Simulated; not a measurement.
# ZrS2: a line through a two-coordinate scan

Method: DFT PBE+D3(BJ), scalar-relativistic, plane waves, PAW.

## Step 1: The system as given

It takes space group P-3m1 (No. 164, trigonal). The conventional cell has a = 3.635 Å, b = 3.635 Å, c = 5.722 Å, α = 90.00°, β = 90.00°, γ = 120.00°. Zr (site symmetry -3m) is surrounded by 6 S at 2.56 Å. S (site symmetry 3m) has 3 Zr at 2.56 Å as nearest neighbours.

As a file:

```xyz
3
Lattice="3.6355 0.0000 0.0000 -1.8177 3.1484 0.0000 0.0000 0.0000 5.7221" Properties=species:S:1:pos:R:3 pbc="T T T"
Zr    0.0000    0.0000    0.0000
S     0.0000    2.0990    1.4604
S     1.8177    1.0495    4.2617
```

It is the result of an earlier relaxation at this level (volume 21.83 Å³/atom; gap on the mesh: 0.70 eV).

## Step 2: The scan

Gamma surface: rigid slide across a plane, one fault a cell; the plane is (1 0 0) of the conventional cell, and the faces at the cut hold S and S.

First coordinate, slide along a1: 8 values from 0.000 to 0.875, periodic. Second coordinate, slide along a2: 8 values from 0.000 to 0.875, periodic.

Nothing else is relaxed (rigid halves, spacing across the cut fixed). Energies count from the perfect crystal. Points are written as (first, second).

The two vectors of the plane (Å): (1.818, -3.148, 0.000); (0.000, 0.000, -5.722).

## Step 3: The run at (0/8, 1/8) of the map's two axes

Contents of input.yaml:

```yaml
crystal:
  lattice:
    - [1.8177468622, -3.1484299206, 0.0]
    - [0.0, 0.0, -5.7220639572]
    - [10.9064811732, 6.2968598413, -0.7152579946]
  atoms:
    - { symbol: Zr, position: [0.5, -0.015625, 0.125] }
    - { symbol: Zr, position: [0.0, -0.046875, 0.375] }
    - { symbol: Zr, position: [0.5, -0.078125, 0.625] }
    - { symbol: Zr, position: [0.0, -0.109375, 0.875] }
    - { symbol: S, position: [0.5, 0.6249896882, 0.9583333333] }
    - { symbol: S, position: [0.0, 0.7187396882, 0.2083333333] }
    - { symbol: S, position: [0.5, 0.6874896882, 0.4583333333] }
    - { symbol: S, position: [0.0, 0.6562396882, 0.7083333333] }
    - { symbol: S, position: [1.0, 0.2500103118, 0.0416666667] }
    - { symbol: S, position: [0.5, 0.2187603118, 0.2916666667] }
    - { symbol: S, position: [0.0, 0.1875103118, 0.5416666667] }
    - { symbol: S, position: [0.5, 0.1562603118, 0.7916666667] }
basis:
  ecutwfc: 420
kpoints:
  mp_grid: { grid: [7, 5, 2] }
hamiltonian:
  xc: pbe
  dispersion: d3bj
scf:
  occupations: { method: gaussian, width: 0.05 }
output:
  forces: true
  stress: true
  eigenvalues: true
```

On the command line:

```console
$ dft run input.yaml --threads 2 --pin off --max-ram 4096MiB --backend cpu --events-out ev --progress --plain --runs-dir out
```

What time and memory should one allow on 2 threads of Arm Neoverse V2, shared host?

About 11 s, with a peak of 0.74 GiB.
